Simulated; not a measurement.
# C6H18N2O2Zr: single points with varied inputs

Aim: run C6H18N2O2Zr under a spread of inputs, and see what each costs and gives.

Program: an electronic-structure code, Gaussian basis. Level of theory: the settings change from run to run. These are calculated values, not measurements.

### 1 The molecule

An earlier PBE0-D4 in a triple-zeta def2 set relaxation fixed the geometry. Zr takes a core potential in def2 sets; no spin-orbit term is included.

29 atoms, charge 0, spin multiplicity 1.

Atoms are counted from 1 here; the program's logs count them from 0.

Bond lengths: C1–C2 1.519 Å, C1–H12 1.093 Å, C1–H13 1.096 Å, C1–H14 1.092 Å, C2–C3 1.522 Å, C2–N4 1.452 Å, C2–H15 1.102 Å, C3–H16 1.094 Å, C3–H17 1.094 Å, C3–H18 1.094 Å, N4–Zr5 2.041 Å, N4–H19 1.015 Å, Zr5–O6 1.945 Å, Zr5–O7 1.951 Å, Zr5–N8 2.052 Å, O6–H20 0.953 Å, O7–H21 0.952 Å, N8–C9 1.450 Å and more. Angles: C2–C1–H12 111.4°, C2–C1–H13 110.4°, C2–C1–H14 110.9°, H12–C1–H13 108.2°, H12–C1–H14 108.0°, H13–C1–H14 107.9°, C1–C2–C3 111.0°, C1–C2–N4 109.8°, C1–C2–H15 107.6°, C3–C2–N4 111.0°, C3–C2–H15 107.7°, N4–C2–H15 109.7°, C2–C3–H16 110.2°, C2–C3–H17 111.2°, C2–C3–H18 111.0°, H16–C3–H17 108.5°, H16–C3–H18 108.0°, H17–C3–H18 107.9° and more.

### 2 BHLYP/cc-pVTZ-DK

Options: D3(BJ) dispersion, high accuracy, the search for lower states set to light.

Input file in.yaml:

```yaml
crystal:
  periodic: [false, false, false]
  atoms:
    - {symbol: C, position_ang: [1.255346, 1.981949, 1.671711]}
    - {symbol: C, position_ang: [-0.214436, 2.265018, 1.932434]}
    - {symbol: C, position_ang: [-0.636095, 1.741897, 3.298474]}
    - {symbol: N, position_ang: [-1.021754, 1.678739, 0.877863]}
    - {symbol: Zr, position_ang: [-0.545838, 0.778933, -0.891277]}
    - {symbol: O, position_ang: [-2.189514, 0.759365, -1.930232]}
    - {symbol: O, position_ang: [0.925136, 1.665234, -1.816739]}
    - {symbol: N, position_ang: [0.011926, -1.123025, -0.361347]}
    - {symbol: C, position_ang: [0.603810, -2.202612, -1.126803]}
    - {symbol: C, position_ang: [-0.198339, -3.488692, -0.984201]}
    - {symbol: C, position_ang: [0.717022, -1.795183, -2.586440]}
    - {symbol: H, position_ang: [1.573126, 2.383699, 0.705916]}
    - {symbol: H, position_ang: [1.442020, 0.902363, 1.670851]}
    - {symbol: H, position_ang: [1.881475, 2.430078, 2.445967]}
    - {symbol: H, position_ang: [-0.346759, 3.358728, 1.937067]}
    - {symbol: H, position_ang: [-0.488504, 0.659406, 3.349964]}
    - {symbol: H, position_ang: [-0.054199, 2.210096, 4.097339]}
    - {symbol: H, position_ang: [-1.693152, 1.947860, 3.488180]}
    - {symbol: H, position_ang: [-2.009617, 1.821823, 1.061126]}
    - {symbol: H, position_ang: [-2.848690, 0.259022, -2.403235]}
    - {symbol: H, position_ang: [1.346708, 2.097312, -2.553114]}
    - {symbol: H, position_ang: [-0.141682, -1.406640, 0.599127]}
    - {symbol: H, position_ang: [1.624629, -2.402837, -0.762000]}
    - {symbol: H, position_ang: [0.269830, -4.311684, -1.531938]}
    - {symbol: H, position_ang: [-1.212044, -3.345427, -1.369279]}
    - {symbol: H, position_ang: [-0.275914, -3.785665, 0.065336]}
    - {symbol: H, position_ang: [-0.277505, -1.604326, -3.007034]}
    - {symbol: H, position_ang: [1.181537, -2.584604, -3.180887]}
    - {symbol: H, position_ang: [1.321497, -0.890816, -2.696819]}
basis:
  gaussian: {orbitals: cc-pVTZ-DK}
hamiltonian: {xc: {name: BHLYP}, dispersion: d3bj}
accuracy: high
scf: {lower_state_search: light}
```

Command:

```sh
> dft run in.yaml --threads 10 --pin off --events-out ev --progress --plain --max-ram 110592MiB --backend cuda --devices 0, --max-vram 75GiB
```

The program printed:

```text
Functional definition: BHLYP
  name "BHLYP"
  cite "Becke, J. Chem. Phys. 98, 1372 (1993) doi:10.1063/1.464304"
  cite "Becke, Phys. Rev. A 38, 3098 (1988) doi:10.1103/PhysRevA.38.3098"
  cite "Lee, Yang & Parr, Phys. Rev. B 37, 785 (1988) doi:10.1103/PhysRevB.37.785"
  parameter a = 0.5
  exchange = (1 - a)*b88_x + a*exact_x
  correlation = lyp_c
11623 factors; integrals over basis functions are off by at most 9.7e-8 eV
mean field evaluation 1: about -111490.0498 eV, gradient 1.2e2 eV
mean field evaluation 2: about -111473.1864 eV, gradient 1.5e2 eV
mean field evaluation 4: about -111515.2837 eV, gradient 4.2e0 eV
mean field evaluation 8: about -111515.5203 eV, gradient 4.7e-1 eV
mean field evaluation 16: about -111515.5208 eV, gradient 2.0e-4 eV
mean field -111515.52077013 eV, -4098.1198003674 hartree, gradient 3.5e-8 eV, S^2 0.000000; 0 other end points of the search recorded, 0 dependent functions left out
reference -111515.52082025 eV, -4098.1198022093 hartree; 62, 62 occupied and 567, 567 virtual orbitals, 11623 factors
Total energy: -111516.60156720 eV, -4098.1595189271 hartree
Relativity: scalar
```

Run time: 17 s. Hardware: 1 × H100 with 10 threads of AMD EPYC 7R13, shared host; peak host memory 3.2 GiB.

### 3 PBE/def2-TZVPD

Set apart from the defaults: finite nuclei, high accuracy, the search for lower states set to off.

Changes to in.yaml since step 2:

```diff
@@ -33,5 +33,5 @@
 basis:
-  gaussian: {orbitals: cc-pVTZ-DK}
-hamiltonian: {xc: {name: BHLYP}, dispersion: d3bj}
+  gaussian: {orbitals: def2-TZVPD, nuclear_model: gaussian}
+hamiltonian: {xc: {name: PBE}}
 accuracy: high
-scf: {lower_state_search: light}
+scf: {lower_state_search: off}
```

Launched as before.

The program printed (excerpt; [...] marks lines left out):

```text
Functional definition: PBE
  name "PBE"
  cite "Perdew, Burke & Ernzerhof, Phys. Rev. Lett. 77, 3865 (1996) doi:10.1103/PhysRevLett.77.3865"
  parent pbe
[...]
9722 factors; integrals over basis functions are off by at most 4.1e-8 eV
[...]
mean field -14864.99041354 eV, -546.2783218453 hartree, gradient 2.5e-8 eV, S^2 0.000000; 0 other end points of the search recorded, 0 dependent functions left out
reference -14864.99042236 eV, -546.2783221693 hartree; 48, 48 occupied and 530, 530 virtual orbitals, 9722 factors
Total energy: -14864.99042236 eV, -546.2783221693 hartree
Checks for a lower state left out: stability, starts, cluster_reference, orbital_swaps, neighbouring_geometries, increment
```

Run time: 8.5 s. Hardware: 1 × H100 with 10 threads of AMD EPYC 7R13, shared host; peak host memory 2.5 GiB.

### 4 r2SCAN/ANO-RCC-VTZP

This run has D3(BJ) dispersion, relativity set to scalar.

Changes to in.yaml since step 3:

```diff
@@ -33,5 +33,4 @@
 basis:
-  gaussian: {orbitals: def2-TZVPD, nuclear_model: gaussian}
-hamiltonian: {xc: {name: PBE}}
-accuracy: high
-scf: {lower_state_search: off}
+  gaussian: {orbitals: ANO-RCC-VTZP}
+hamiltonian: {xc: {name: r2SCAN}, dispersion: d3bj, pseudopotentials: {relativity: scalar}}
+output: {forces: true}
```

Same command.

The program printed:

```text
Warning: the engine holds no damping parameters fitted to this dispersion correction and functional, so the run takes those fitted to r2scan beside the three-body term, which d3bj leaves out (hamiltonian.dispersion, under Limitations)
Functional definition: r2SCAN
  name "r2SCAN"
  cite "Furness, Kaplan, Ning, Perdew & Sun, J. Phys. Chem. Lett. 11, 8208 (2020) doi:10.1021/acs.jpclett.0c02405"
  cite "Furness, Kaplan, Ning, Perdew & Sun, J. Phys. Chem. Lett. 11, 9248 (2020) doi:10.1021/acs.jpclett.0c03077"
  parent r2scan
  parameter k0 = 0.174
  parameter k1 = 0.065
  parameter a1 = 4.9479
  exchange = r2scan_x(k0 = k0, k1 = k1, a1 = a1)
  correlation = r2scan_c
3795 factors; their error is unknown
mean field evaluation 1: about -111472.6465 eV, gradient 1.5e2 eV
mean field evaluation 2: about -111273.2112 eV, gradient 3.4e2 eV
mean field evaluation 4: about -111516.1075 eV, gradient 2.4e1 eV
mean field evaluation 8: about -111517.3842 eV, gradient 3.1e-1 eV
mean field evaluation 16: about -111517.3062 eV, gradient 1.5e-3 eV
mean field -111517.30617868 eV, -4098.1854129216 hartree, gradient 5.0e-5 eV, S^2 0.000000; 0 other end points of the search recorded, 0 dependent functions left out
the calculation of the forces begins
reference -111517.30621680 eV, -4098.1854143224 hartree; 62, 62 occupied and 558, 558 virtual orbitals, 3795 factors
Total energy: -111517.55406453 eV, -4098.1945225584 hartree
Relativity: scalar
Atom 0 at     1.255346     1.981949     1.671711 Å, force     0.145215    -0.022914    -0.038245 eV/Å
Atom 1 at    -0.214436     2.265018     1.932434 Å, force     0.044193     0.186525     0.094736 eV/Å
Atom 2 at    -0.636095     1.741897     3.298474 Å, force    -0.051182    -0.052725     0.146513 eV/Å
Atom 3 at    -1.021754     1.678739     0.877863 Å, force    -0.085028    -0.057616    -0.071884 eV/Å
Atom 4 at    -0.545838     0.778933    -0.891277 Å, force     0.013511    -0.016952    -0.022014 eV/Å
Atom 5 at    -2.189514     0.759365    -1.930232 Å, force    -0.079883     0.060213    -0.031866 eV/Å
Atom 6 at     0.925136     1.665234    -1.816739 Å, force     0.090060     0.038780    -0.002874 eV/Å
Atom 7 at     0.011926    -1.123025    -0.361347 Å, force    -0.050998     0.073631     0.075199 eV/Å
Atom 8 at     0.603810    -2.202612    -1.126803 Å, force     0.161696    -0.120912    -0.011111 eV/Å
Atom 9 at    -0.198339    -3.488692    -0.984201 Å, force    -0.080161    -0.140346     0.022062 eV/Å
Atom 10 at     0.717022    -1.795183    -2.586440 Å, force     0.019779     0.052026    -0.141049 eV/Å
Atom 11 at     1.573126     2.383699     0.705916 Å, force    -0.015119    -0.012655     0.025207 eV/Å
Atom 12 at     1.442020     0.902363     1.670851 Å, force    -0.011970     0.014617    -0.000283 eV/Å
Atom 13 at     1.881475     2.430078     2.445967 Å, force    -0.022233    -0.013042    -0.021489 eV/Å
Atom 14 at    -0.346759     3.358728     1.937067 Å, force    -0.001152     0.009923     0.006319 eV/Å
Atom 15 at    -0.488504     0.659406     3.349964 Å, force    -0.001293     0.021700    -0.007148 eV/Å
Atom 16 at    -0.054199     2.210096     4.097339 Å, force    -0.009408    -0.010645    -0.021782 eV/Å
Atom 17 at    -1.693152     1.947860     3.488180 Å, force     0.027190    -0.007591    -0.009546 eV/Å
Atom 18 at    -2.009617     1.821823     1.061126 Å, force    -0.066224     0.011581     0.015633 eV/Å
Atom 19 at    -2.848690     0.259022    -2.403235 Å, force    -0.047686    -0.049895    -0.038753 eV/Å
Atom 20 at     1.346708     2.097312    -2.553114 Å, force     0.030000     0.032357    -0.068573 eV/Å
Atom 21 at    -0.141682    -1.406640     0.599127 Å, force    -0.005151    -0.026832     0.065848 eV/Å
Atom 22 at     1.624629    -2.402837    -0.762000 Å, force     0.009752    -0.008989     0.003755 eV/Å
Atom 23 at     0.269830    -4.311684    -1.531938 Å, force    -0.009751     0.020976     0.009208 eV/Å
Atom 24 at    -1.212044    -3.345427    -1.369279 Å, force     0.022022     0.004194     0.006822 eV/Å
Atom 25 at    -0.275914    -3.785665     0.065336 Å, force     0.000243     0.011187    -0.026261 eV/Å
Atom 26 at    -0.277505    -1.604326    -3.007034 Å, force     0.008445     0.002313     0.014993 eV/Å
Atom 27 at     1.181537    -2.584604    -3.180887 Å, force    -0.015684     0.020966     0.020723 eV/Å
Atom 28 at     1.321497    -0.890816    -2.696819 Å, force    -0.019182    -0.019876     0.005859 eV/Å
Dipole moment:    -0.031128    -0.095017    -0.041829 e Å
```

It took 10 s on 1 × H100 with 10 threads of AMD EPYC 7R13, shared host; peak host memory 2 GiB.

Largest force 0.214 eV/Å, dipole 0.52 D.

### 5 PBE-QIDH/def2-SVPD

This run has coordinates scaled by 1.05, density fitting with def2-universal-jkfit.

Input file in.yaml:

```yaml
crystal:
  periodic: [false, false, false]
  atoms:
    - {symbol: C, position_ang: [1.318113, 2.081046, 1.755297]}
    - {symbol: C, position_ang: [-0.225158, 2.378268, 2.029056]}
    - {symbol: C, position_ang: [-0.667899, 1.828992, 3.463397]}
    - {symbol: N, position_ang: [-1.072842, 1.762676, 0.921756]}
    - {symbol: Zr, position_ang: [-0.573130, 0.817880, -0.935841]}
    - {symbol: O, position_ang: [-2.298990, 0.797333, -2.026744]}
    - {symbol: O, position_ang: [0.971393, 1.748495, -1.907576]}
    - {symbol: N, position_ang: [0.012522, -1.179177, -0.379414]}
    - {symbol: C, position_ang: [0.634001, -2.312743, -1.183143]}
    - {symbol: C, position_ang: [-0.208256, -3.663127, -1.033411]}
    - {symbol: C, position_ang: [0.752874, -1.884942, -2.715762]}
    - {symbol: H, position_ang: [1.651782, 2.502884, 0.741212]}
    - {symbol: H, position_ang: [1.514121, 0.947481, 1.754393]}
    - {symbol: H, position_ang: [1.975549, 2.551582, 2.568265]}
    - {symbol: H, position_ang: [-0.364096, 3.526665, 2.033921]}
    - {symbol: H, position_ang: [-0.512929, 0.692377, 3.517462]}
    - {symbol: H, position_ang: [-0.056909, 2.320601, 4.302206]}
    - {symbol: H, position_ang: [-1.777810, 2.045253, 3.662589]}
    - {symbol: H, position_ang: [-2.110098, 1.912914, 1.114182]}
    - {symbol: H, position_ang: [-2.991125, 0.271973, -2.523397]}
    - {symbol: H, position_ang: [1.414043, 2.202178, -2.680770]}
    - {symbol: H, position_ang: [-0.148766, -1.476972, 0.629083]}
    - {symbol: H, position_ang: [1.705860, -2.522979, -0.800100]}
    - {symbol: H, position_ang: [0.283321, -4.527268, -1.608534]}
    - {symbol: H, position_ang: [-1.272647, -3.512698, -1.437743]}
    - {symbol: H, position_ang: [-0.289710, -3.974948, 0.068602]}
    - {symbol: H, position_ang: [-0.291380, -1.684543, -3.157385]}
    - {symbol: H, position_ang: [1.240614, -2.713834, -3.339931]}
    - {symbol: H, position_ang: [1.387572, -0.935357, -2.831660]}
basis:
  gaussian: {orbitals: def2-SVPD, fitting: {mean_field: def2-universal-jkfit}}
hamiltonian: {xc: {name: PBE-QIDH}}
```

Launched as before.

The program printed (excerpt; [...] marks lines left out):

```text
Functional definition: PBE-QIDH
  name "PBE-QIDH"
  cite "Brémond, Sancho-García, Pérez-Jiménez & Adamo, J. Chem. Phys. 141, 031101 (2014) doi:10.1063/1.4890314"
  cite "Perdew, Burke & Ernzerhof, Phys. Rev. Lett. 77, 3865 (1996) doi:10.1103/PhysRevLett.77.3865"
[...]
1337 factors; integrals over basis functions are off by at most 2.7e-1 eV
[...]
mean field -14821.92508806 eV, -544.6957003247 hartree, gradient 1.1e-6 eV, S^2 0.000000; 0 other end points of the search recorded, 0 dependent functions left out
10 core orbitals not correlated: weight in the atoms' cores, before any rotation towards them, 1.000 or more for the frozen orbitals, at most 0.000 for the correlated occupied ones
reference -14821.92511516 eV, -544.6957013206 hartree; 38, 38 occupied and 336, 336 virtual orbitals, 1337 factors
second order -61.42625216 eV of doubles, -0.00000000 eV of singles
Total energy: -14842.40053255 eV, -545.4481590308 hartree
```

Run time: 2 s. Hardware: 1 × H100 with 10 threads of AMD EPYC 7R13, shared host; peak host memory 1.6 GiB.

### 6 B97/def2-SVPD

Options: unrestricted orbitals.

Input file in.yaml:

```yaml
crystal:
  periodic: [false, false, false]
  atoms:
    - {symbol: C, position_ang: [1.255346, 1.981949, 1.671711]}
    - {symbol: C, position_ang: [-0.214436, 2.265018, 1.932434]}
    - {symbol: C, position_ang: [-0.636095, 1.741897, 3.298474]}
    - {symbol: N, position_ang: [-1.021754, 1.678739, 0.877863]}
    - {symbol: Zr, position_ang: [-0.545838, 0.778933, -0.891277]}
    - {symbol: O, position_ang: [-2.189514, 0.759365, -1.930232]}
    - {symbol: O, position_ang: [0.925136, 1.665234, -1.816739]}
    - {symbol: N, position_ang: [0.011926, -1.123025, -0.361347]}
    - {symbol: C, position_ang: [0.603810, -2.202612, -1.126803]}
    - {symbol: C, position_ang: [-0.198339, -3.488692, -0.984201]}
    - {symbol: C, position_ang: [0.717022, -1.795183, -2.586440]}
    - {symbol: H, position_ang: [1.573126, 2.383699, 0.705916]}
    - {symbol: H, position_ang: [1.442020, 0.902363, 1.670851]}
    - {symbol: H, position_ang: [1.881475, 2.430078, 2.445967]}
    - {symbol: H, position_ang: [-0.346759, 3.358728, 1.937067]}
    - {symbol: H, position_ang: [-0.488504, 0.659406, 3.349964]}
    - {symbol: H, position_ang: [-0.054199, 2.210096, 4.097339]}
    - {symbol: H, position_ang: [-1.693152, 1.947860, 3.488180]}
    - {symbol: H, position_ang: [-2.009617, 1.821823, 1.061126]}
    - {symbol: H, position_ang: [-2.848690, 0.259022, -2.403235]}
    - {symbol: H, position_ang: [1.346708, 2.097312, -2.553114]}
    - {symbol: H, position_ang: [-0.141682, -1.406640, 0.599127]}
    - {symbol: H, position_ang: [1.624629, -2.402837, -0.762000]}
    - {symbol: H, position_ang: [0.269830, -4.311684, -1.531938]}
    - {symbol: H, position_ang: [-1.212044, -3.345427, -1.369279]}
    - {symbol: H, position_ang: [-0.275914, -3.785665, 0.065336]}
    - {symbol: H, position_ang: [-0.277505, -1.604326, -3.007034]}
    - {symbol: H, position_ang: [1.181537, -2.584604, -3.180887]}
    - {symbol: H, position_ang: [1.321497, -0.890816, -2.696819]}
basis:
  gaussian: {orbitals: def2-SVPD}
magnetization: {spin_polarized: true, initial_magnetization: 0}
hamiltonian: {xc: {name: B97}}
output: {forces: true}
```

The command is unchanged.

The program printed (excerpt; [...] marks lines left out):

```text
Functional definition: B97
  name "B97"
  cite "Becke, J. Chem. Phys. 107, 8554 (1997) doi:10.1063/1.475007"
[...]
      + integral(e_c_pw_opposite_spin*poly(b97_u_opposite, cos0, cos1, cos2))
3208 factors; their error is unknown
[...]
mean field -14862.33873176 eV, -546.1808743373 hartree, gradient 2.6e-5 eV, S^2 0.000000; 0 other end points of the search recorded, 0 dependent functions left out
[...]
reference -14862.33878564 eV, -546.1808763173 hartree; 48, 48 occupied and 336, 336 virtual orbitals, 3208 factors
Total energy: -14862.33878564 eV, -546.1808763173 hartree
Atom 0 at     1.255346     1.981949     1.671711 Å, force     0.192797     0.030780    -0.030730 eV/Å
Atom 1 at    -0.214436     2.265018     1.932434 Å, force     0.025411     0.017799     0.006352 eV/Å
Atom 2 at    -0.636095     1.741897     3.298474 Å, force    -0.073876    -0.022468     0.147699 eV/Å
[...]
Atom 19 at    -2.848690     0.259022    -2.403235 Å, force    -0.161990    -0.080401    -0.112468 eV/Å
Atom 20 at     1.346708     2.097312    -2.553114 Å, force     0.104941     0.091982    -0.141501 eV/Å
Atom 21 at    -0.141682    -1.406640     0.599127 Å, force    -0.059352    -0.021177     0.254254 eV/Å
Atom 22 at     1.624629    -2.402837    -0.762000 Å, force     0.257480    -0.055090     0.093539 eV/Å
Atom 23 at     0.269830    -4.311684    -1.531938 Å, force     0.122572    -0.229210    -0.140408 eV/Å
Atom 24 at    -1.212044    -3.345427    -1.369279 Å, force    -0.265965     0.017514    -0.098315 eV/Å
Atom 25 at    -0.275914    -3.785665     0.065336 Å, force    -0.023084    -0.094887     0.273151 eV/Å
Atom 26 at    -0.277505    -1.604326    -3.007034 Å, force    -0.233160     0.033677    -0.122656 eV/Å
Atom 27 at     1.181537    -2.584604    -3.180887 Å, force     0.125327    -0.193120    -0.163875 eV/Å
Atom 28 at     1.321497    -0.890816    -2.696819 Å, force     0.159270     0.203940    -0.051139 eV/Å
Dipole moment:    -0.033225    -0.092411    -0.043999 e Å
```

Wall time 4 s (1 × H100 with 10 threads of AMD EPYC 7R13, shared host); peak host memory 1.5 GiB.

Largest force 0.319 eV/Å, dipole 0.52 D, ⟨S²⟩ 0.000.

### 7 BHLYP/def2-TZVPD

Changes to in.yaml since step 6:

```diff
@@ -33,5 +33,4 @@
 basis:
-  gaussian: {orbitals: def2-SVPD}
-magnetization: {spin_polarized: true, initial_magnetization: 0}
-hamiltonian: {xc: {name: B97}}
+  gaussian: {orbitals: def2-TZVPD}
+hamiltonian: {xc: {name: BHLYP}}
 output: {forces: true}
```

Launched as before.

The program printed (excerpt; [...] marks lines left out):

```text
Functional definition: BHLYP
  name "BHLYP"
  cite "Becke, J. Chem. Phys. 98, 1372 (1993) doi:10.1063/1.464304"
  cite "Becke, Phys. Rev. A 38, 3098 (1988) doi:10.1103/PhysRevA.38.3098"
  cite "Lee, Yang & Parr, Phys. Rev. B 37, 785 (1988) doi:10.1103/PhysRevB.37.785"
[...]
3526 factors; their error is unknown
[...]
mean field -14871.10133961 eV, -546.5028942361 hartree, gradient 3.9e-5 eV, S^2 0.000000; 0 other end points of the search recorded, 0 dependent functions left out
[...]
reference -14871.10166454 eV, -546.5029061771 hartree; 48, 48 occupied and 530, 530 virtual orbitals, 3526 factors
Total energy: -14871.10166454 eV, -546.5029061771 hartree
Atom 0 at     1.255346     1.981949     1.671711 Å, force     0.221052    -0.034447    -0.021026 eV/Å
Atom 1 at    -0.214436     2.265018     1.932434 Å, force    -0.022767     0.230626     0.058434 eV/Å
[...]
Atom 19 at    -2.848690     0.259022    -2.403235 Å, force     0.284800     0.253020     0.212898 eV/Å
Atom 20 at     1.346708     2.097312    -2.553114 Å, force    -0.181765    -0.188909     0.344337 eV/Å
Atom 21 at    -0.141682    -1.406640     0.599127 Å, force     0.056312     0.107017    -0.348213 eV/Å
Atom 22 at     1.624629    -2.402837    -0.762000 Å, force    -0.298123     0.054417    -0.101584 eV/Å
Atom 23 at     0.269830    -4.311684    -1.531938 Å, force    -0.120844     0.209064     0.140249 eV/Å
Atom 24 at    -1.212044    -3.345427    -1.369279 Å, force     0.260738    -0.055161     0.102022 eV/Å
Atom 25 at    -0.275914    -3.785665     0.065336 Å, force     0.019701     0.074377    -0.269375 eV/Å
Atom 26 at    -0.277505    -1.604326    -3.007034 Å, force     0.266626    -0.055495     0.090864 eV/Å
Atom 27 at     1.181537    -2.584604    -3.180887 Å, force    -0.118315     0.207206     0.150513 eV/Å
Atom 28 at     1.321497    -0.890816    -2.696819 Å, force    -0.156275    -0.256398     0.015511 eV/Å
Dipole moment:    -0.029739    -0.094123    -0.063731 e Å
```

Wall time 2.9 s (1 × H100 with 10 threads of AMD EPYC 7R13, shared host); peak host memory 1.4 GiB.

Largest force 0.528 eV/Å, dipole 0.56 D.

(Continued in part 2 of 2.)
